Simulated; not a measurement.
# FeAs (Westerveldite): a series of runs

Aim: follow a series of runs on FeAs (Westerveldite) and read the state that each reaches.

Program: an electronic-structure code. Level of theory: DFT at more than one level, as each input shows. These are calculated values, not measurements.

**1. The structure to begin with**

It takes space group Pnma (No. 62, orthorhombic). The conventional cell has a = 5.439 Å, b = 3.373 Å, c = 6.028 Å, α = 90.00°, β = 90.00°, γ = 90.00°. Fe (site symmetry m) is surrounded by 6 As at 2.34 to 2.57 Å. Around As (site symmetry m) lie 6 Fe at 2.34 to 2.57 Å.

As a file:

```cif
data_structure
_symmetry_space_group_name_H-M 'Pnma'
_symmetry_Int_Tables_number 62
_cell_length_a 5.4390
_cell_length_b 3.3730
_cell_length_c 6.0280
_cell_angle_alpha 90.000
_cell_angle_beta 90.000
_cell_angle_gamma 90.000
_cell_volume 110.59
loop_
_atom_site_label
_atom_site_type_symbol
_atom_site_symmetry_multiplicity
_atom_site_Wyckoff_symbol
_atom_site_fract_x
_atom_site_fract_y
_atom_site_fract_z
_atom_site_occupancy
Fe1 Fe 4 c 0.99000 0.75000 0.19000 1
As1 As 4 c 0.80000 0.75000 0.58000 1
```

**2. Relax cell and atoms**

Input file input.yaml:

```yaml
crystal:
  lattice:
    - [5.439, 0.0, 0.0]
    - [0.0, 3.373, 0.0]
    - [0.0, 0.0, 6.028]
  atoms:
    - { symbol: Fe, position: [0.99, 0.75, 0.19], spin: 2.5 }
    - { symbol: Fe, position: [0.01, 0.25, 0.81], spin: 2.5 }
    - { symbol: Fe, position: [0.51, 0.25, 0.69], spin: 2.5 }
    - { symbol: Fe, position: [0.49, 0.75, 0.31], spin: 2.5 }
    - { symbol: As, position: [0.8, 0.75, 0.58] }
    - { symbol: As, position: [0.2, 0.25, 0.42] }
    - { symbol: As, position: [0.7, 0.25, 0.08] }
    - { symbol: As, position: [0.3, 0.75, 0.92] }
basis:
  ecutwfc: 420
  ecutrho_ratio: 4
kpoints:
  mp_grid: { grid: [4, 6, 4] }
hamiltonian:
  xc: pbe
scf:
  occupations: { method: gaussian, width: 0.05 }
output:
  forces: true
  stress: true
  eigenvalues: true
  populations: true
magnetization:
  spin_polarized: true
relax:
  f_tol: 0.03
  max_steps: 60
  cell: { stress_tol: 0.3 }
```

Run with:

```bash
> dft run input.yaml --threads 4 --pin off --max-ram 10240MiB --backend cpu --events-out ev --progress --plain --runs-dir out
```

Standard output (excerpt; [...] marks lines left out):

```text
Warning: RAYON_NUM_THREADS=4 ignored (pool sized by the plan → 4); use --threads N
[...]
Pseudopotentials: kind: paw
Pseudopotential: Fe, paw, valence charge 16, recommended cutoff 420 eV (normal), Fe.paw
Pseudopotential: As, paw, valence charge 15, recommended cutoff 420 eV (normal), As.paw
Functional definition: PBE
[...]
Crystal: 8 atoms, lattice volume = 110.588 Å³
Basis set: ecut = 420 eV, 2189 PW (Γ), exchange–correlation on 80×48×90 points (8 copies of the dense FFT grid, shifted against one another)
Bands: 81, of which v1, the nominal top of the filled ones, is band 62 counted from 1 (61 counted from 0)
Symmetry: 8 space group operations
Space group: Pnma (ITA 62), of the structure as read, at distance tolerance 4.8e-5 Å
Magnetic group: BNS 62.441 (UNI 539), of the structure as read, at distance tolerance 4.8e-5 Å
k-points: 36 of 96
[...]
Starting moments: Σ|m| = 10 μB on 4 of 8 sites
[...]
SCF iter   1: F=—  HF=-37343.534698 eV  |F-HF|=—  |Δ(HF+E_count)|=         —  Δρ=3.00e-2 (↑2.76e-2 ↓3.00e-2)  dr2=1.90e0  dr2_m=1.25e-1  M=8.341 μB ∫|m|=9.489 μB  β_m=0.30  ethr=1.52e-3  ⟨swp⟩=1.2  Hψ=26158  notcnv=0
[...]
spin=Collinear: Kerker preconditioning applied to the charge; magnetization (m = ρ↑ − ρ↓) channel mixes plain (no charge-response kernel on spin).
[...]
relax step   1: F+E_penalty+E_count = -37347.90100802 eV  Δ(F+E_penalty+E_count) = +0.000e0 eV  max|allowed force component| = 4.580e-1 eV/Å  Δτ_max = 0.0000 Å  P = -4.419 GPa  Ω = 110.588 Å³  (17 SCF iters, dr2 threshold 1.00e-7 eV, accepted)
[...]
WARN: an SCF from antiferromagnetic starting moments (2.50, -2.50, -2.50, 2.50, 0.00, 0.00, 0.00, 0.00 Bohr magnetons, atom by atom) was not made, by what the run has read of turns of its moments that order reads lower: the deck asks for what bars it, or types moments that do [...]
       -0.022284      -0.000000       0.000000
       -0.000000       0.128056       0.000000
        0.000000       0.000000      -0.027913
  P = ⅓ Tr σ = 0.0260 GPa (0.260 kbar)
--- Band table (eV; the first three rows and the last of 72) ---
[...]
--- Relaxed structure (5 steps of the walk, 5 accepted, 1 SCFs on fresh bases) ---
  F+E_penalty+E_count = -37348.06986326 eV   max|allowed force component| = 2.401e-2 eV/Å   (the final SCF, on the basis selected at the relaxed cell)
  cell:  # Å, volume = 107.0896 Å³
    - [5.420184578250892, 6.615232092888081e-33, -2.366452832534678e-33]
    - [4.102441229878929e-33, 3.292061458048771, -1.7593974759068397e-33]
    - [-2.5018016591420838e-33, -3.144277493260133e-33, 6.001573514498162]
  atoms:
    - { symbol: Fe, position: [1.0013427757095443, 0.7499999999999999, 0.19904606087668913] }
    - { symbol: Fe, position: [-0.0013427757095443905, 0.24999999999999997, 0.8009539391233109] }
    - { symbol: Fe, position: [0.49865722429045567, 0.24999999999999997, 0.6990460608766891] }
    - { symbol: Fe, position: [0.5013427757095444, 0.7499999999999999, 0.30095393912331087] }
    - { symbol: As, position: [0.8012124197586169, 0.7499999999999999, 0.5760250736731946] }
    - { symbol: As, position: [0.19878758024138324, 0.24999999999999997, 0.42397492632680545] }
    - { symbol: As, position: [0.6987875802413832, 0.24999999999999997, 0.07602507367319469] }
    - { symbol: As, position: [0.3012124197586168, 0.7499999999999999, 0.9239749263268054] }
--- Löwdin populations: 8 sites ---
  site symbol       q [e]    m [muB]
     0     Fe     15.6898     0.6416
     1     Fe     15.6898     0.6416
     2     Fe     15.6898     0.6416
     3     Fe     15.6898     0.6416
     4     As     15.0945    -0.0450
     5     As     15.0945    -0.0450
     6     As     15.0945    -0.0450
     7     As     15.0945    -0.0450
  spilling = 0.006957 (of n_electrons = 124.000000)
```

Caution: the run may have ended on a state that is not the lowest.

Run time: 1.9 min. Hardware: 4 threads of Intel Xeon Platinum 8259CL at 2.50GHz (Skylake/Cascade Lake), shared host; peak memory 0.98 GiB.

**3. Relax at fixed volume**

Input file input.yaml:

```yaml
crystal:
  lattice:
    - [5.4201845783, 0.0, 0.0]
    - [0.0, 3.292061458, 0.0]
    - [0.0, 0.0, 6.0015735145]
  atoms:
    - { symbol: Fe, position: [1.0013427757, 0.75, 0.1990460609], spin: 2.5 }
    - { symbol: Fe, position: [-0.0013427757, 0.25, 0.8009539391], spin: 2.5 }
    - { symbol: Fe, position: [0.4986572243, 0.25, 0.6990460609], spin: 2.5 }
    - { symbol: Fe, position: [0.5013427757, 0.75, 0.3009539391], spin: 2.5 }
    - { symbol: As, position: [0.8012124198, 0.75, 0.5760250737] }
    - { symbol: As, position: [0.1987875802, 0.25, 0.4239749263] }
    - { symbol: As, position: [0.6987875802, 0.25, 0.0760250737] }
    - { symbol: As, position: [0.3012124198, 0.75, 0.9239749263] }
basis:
  ecutwfc: 500
  ecutrho_ratio: 4
kpoints:
  mp_grid: { grid: [6, 10, 6] }
hamiltonian:
  xc: r2scan
scf:
  occupations: { method: gaussian, width: 0.05 }
output:
  forces: true
  stress: true
  eigenvalues: true
  populations: true
magnetization:
  spin_polarized: true
relax:
  f_tol: 0.02
  max_steps: 40
  cell: { stress_tol: 0.2, fix: [volume] }
```

Run with:

```bash
> dft run input.yaml --threads 4 --pin off --max-ram 10240MiB --backend cpu --events-out ev --progress --plain --runs-dir out
```

Standard output (excerpt; [...] marks lines left out):

```text
Warning: RAYON_NUM_THREADS=4 ignored (pool sized by the plan → 4); use --threads N
[...]
[... 1 set-up line as earlier in the session ...]
Pseudopotential: Fe, paw, valence charge 16, recommended cutoff 500 eV (meta_gga), Fe.paw
Pseudopotential: As, paw, valence charge 15, recommended cutoff 500 eV (meta_gga), As.paw
Functional definition: r2SCAN
[...]
Crystal: 8 atoms, lattice volume = 107.090 Å³
Basis set: ecut = 500 eV, 2703 PW (Γ), exchange–correlation on 160×100×180 points (64 copies of the dense FFT grid, shifted against one another)
Bands: 81, of which v1, the nominal top of the filled ones, is band 62 counted from 1 (61 counted from 0)
[... 1 set-up line as earlier in the session ...]
Space group: Pnma (ITA 62), of the structure as read, at distance tolerance 4.7e-5 Å
Magnetic group: BNS 62.441 (UNI 539), of the structure as read, at distance tolerance 4.7e-5 Å
k-points: 96 of 360
[...]
Starting moments: Σ|m| = 10 μB on 4 of 8 sites
[...]
WARN: an SCF from antiferromagnetic starting moments (-2.50, -2.50, 2.50, 2.50, 0.00, 0.00, 0.00, 0.00 Bohr magnetons, atom by atom) was not made, by what the run has read of turns of its moments that order reads lower: the deck asks for what bars it, or types moments that do [...]
  cell:  # Å, volume = 107.0896 Å³
    - [5.513692123742304, 0.0, 0.0]
    - [0.0, 3.2890712396584805, 0.0]
    - [0.0, 0.0, 5.905155636837271]
  atoms:
    - { symbol: Fe, position: [0.9939985304458553, 0.75, 0.19144806693499136] }
    - { symbol: Fe, position: [0.0060014695541446466, 0.24999999999999997, 0.8085519330650087] }
    - { symbol: Fe, position: [0.5060014695541446, 0.24999999999999997, 0.6914480669349915] }
    - { symbol: Fe, position: [0.49399853044585534, 0.75, 0.30855193306500867] }
    - { symbol: As, position: [0.805879011920755, 0.75, 0.5779657330758108] }
    - { symbol: As, position: [0.1941209880792451, 0.24999999999999997, 0.42203426692418944] }
    - { symbol: As, position: [0.694120988079245, 0.24999999999999997, 0.07796573307581066] }
    - { symbol: As, position: [0.3058790119207549, 0.75, 0.9220342669241894] }
--- Löwdin populations: 8 sites ---
  site symbol       q [e]    m [muB]
     0     Fe     15.5565     1.8319
     1     Fe     15.5565     1.8319
     2     Fe     15.5565     1.8319
     3     Fe     15.5565     1.8319
     4     As     15.2304    -0.1429
     5     As     15.2304    -0.1429
     6     As     15.2304    -0.1429
     7     As     15.2304    -0.1429
  spilling = 0.006875 (of n_electrons = 124.000000)
```

Caution: the run may have ended on a state that is not the lowest.

It took 7.1 min on 4 threads of Intel Xeon Platinum 8259CL at 2.50GHz (Skylake/Cascade Lake), shared host; peak memory 1.9 GiB.

**4. Volume 13.841 Å³/atom**

Input file input.yaml:

```yaml
crystal:
  lattice:
    - [5.5755058086, 0.0, 0.0]
    - [0.0, 3.3259448279, 0.0]
    - [0.0, 0.0, 5.9713579966]
  atoms:
    - { symbol: Fe, position: [0.9939985304, 0.75, 0.1914480669], spin: 1.99 }
    - { symbol: Fe, position: [0.0060014696, 0.25, 0.8085519331], spin: 1.99 }
    - { symbol: Fe, position: [0.5060014696, 0.25, 0.6914480669], spin: 1.99 }
    - { symbol: Fe, position: [0.4939985304, 0.75, 0.3085519331], spin: 1.99 }
    - { symbol: As, position: [0.8058790119, 0.75, 0.5779657331] }
    - { symbol: As, position: [0.1941209881, 0.25, 0.4220342669] }
    - { symbol: As, position: [0.6941209881, 0.25, 0.0779657331] }
    - { symbol: As, position: [0.3058790119, 0.75, 0.9220342669] }
basis:
  ecutwfc: 500
  ecutrho_ratio: 4
kpoints:
  mp_grid: { grid: [6, 10, 6] }
hamiltonian:
  xc: r2scan
scf:
  occupations: { method: gaussian, width: 0.05 }
output:
  forces: true
  stress: true
  eigenvalues: true
  populations: true
magnetization:
  spin_polarized: true
relax:
  f_tol: 0.04
  max_steps: 40
  cell: { stress_tol: 0.4, fix: [volume] }
```

Run with:

```bash
> dft run input.yaml --threads 4 --pin off --max-ram 10240MiB --backend cpu --events-out ev --progress --plain --runs-dir out
```

Standard output (excerpt; [...] marks lines left out):

```text
Warning: RAYON_NUM_THREADS=4 ignored (pool sized by the plan → 4); use --threads N
[...]
[... 4 set-up lines as earlier in the session ...]
[...]
Crystal: 8 atoms, lattice volume = 110.732 Å³
Basis set: ecut = 500 eV, 2805 PW (Γ), exchange–correlation on 180×100×180 points (64 copies of the dense FFT grid, shifted against one another)
Bands: 80, of which v1, the nominal top of the filled ones, is band 62 counted from 1 (61 counted from 0)
[... 2 set-up lines as earlier in the session ...]
Magnetic group: BNS 62.441 (UNI 539), of the structure as read, at distance tolerance 4.8e-5 Å
k-points: 96 of 360
[...]
Starting moments: Σ|m| = 7.96 μB on 4 of 8 sites
[...]
WARN: an SCF from antiferromagnetic starting moments (-2.11, -2.11, 2.11, 2.11, 0.00, 0.00, 0.00, 0.00 Bohr magnetons, atom by atom) was not made, by what the run has read of turns of its moments that order reads lower: the deck asks for what bars it, or types moments that do [...]
  cell:  # Å, volume = 110.7318 Å³
    - [5.539568137036715, 7.826519323642894e-34, -3.3542225672755254e-34]
    - [4.668737215694107e-34, 3.3474288448883502, 0.0]
    - [-3.5923671209493736e-34, 0.0, 5.971523688916794]
  atoms:
    - { symbol: Fe, position: [0.9929356226462519, 0.75, 0.18942402705801148] }
    - { symbol: Fe, position: [0.007064377353748118, 0.25, 0.8105759729419887] }
    - { symbol: Fe, position: [0.5070643773537481, 0.25, 0.6894240270580114] }
    - { symbol: Fe, position: [0.49293562264625196, 0.75, 0.3105759729419886] }
    - { symbol: As, position: [0.8068984985683378, 0.75, 0.5790854207018847] }
    - { symbol: As, position: [0.1931015014316621, 0.25, 0.42091457929811527] }
    - { symbol: As, position: [0.693101501431662, 0.25, 0.07908542070188475] }
    - { symbol: As, position: [0.3068984985683379, 0.75, 0.9209145792981154] }
--- Löwdin populations: 8 sites ---
  site symbol       q [e]    m [muB]
     0     Fe     15.5009     2.0963
     1     Fe     15.5009     2.0963
     2     Fe     15.5009     2.0963
     3     Fe     15.5009     2.0963
     4     As     15.2889    -0.1512
     5     As     15.2889    -0.1512
     6     As     15.2889    -0.1512
     7     As     15.2889    -0.1512
  spilling = 0.006779 (of n_electrons = 124.000000)
```

Caution: the run may have ended on a state that is not the lowest.

Wall time 6.3 min (4 threads of Intel Xeon Platinum 8259CL at 2.50GHz (Skylake/Cascade Lake), shared host); peak memory 1.9 GiB.

[end of part 1 of 2]
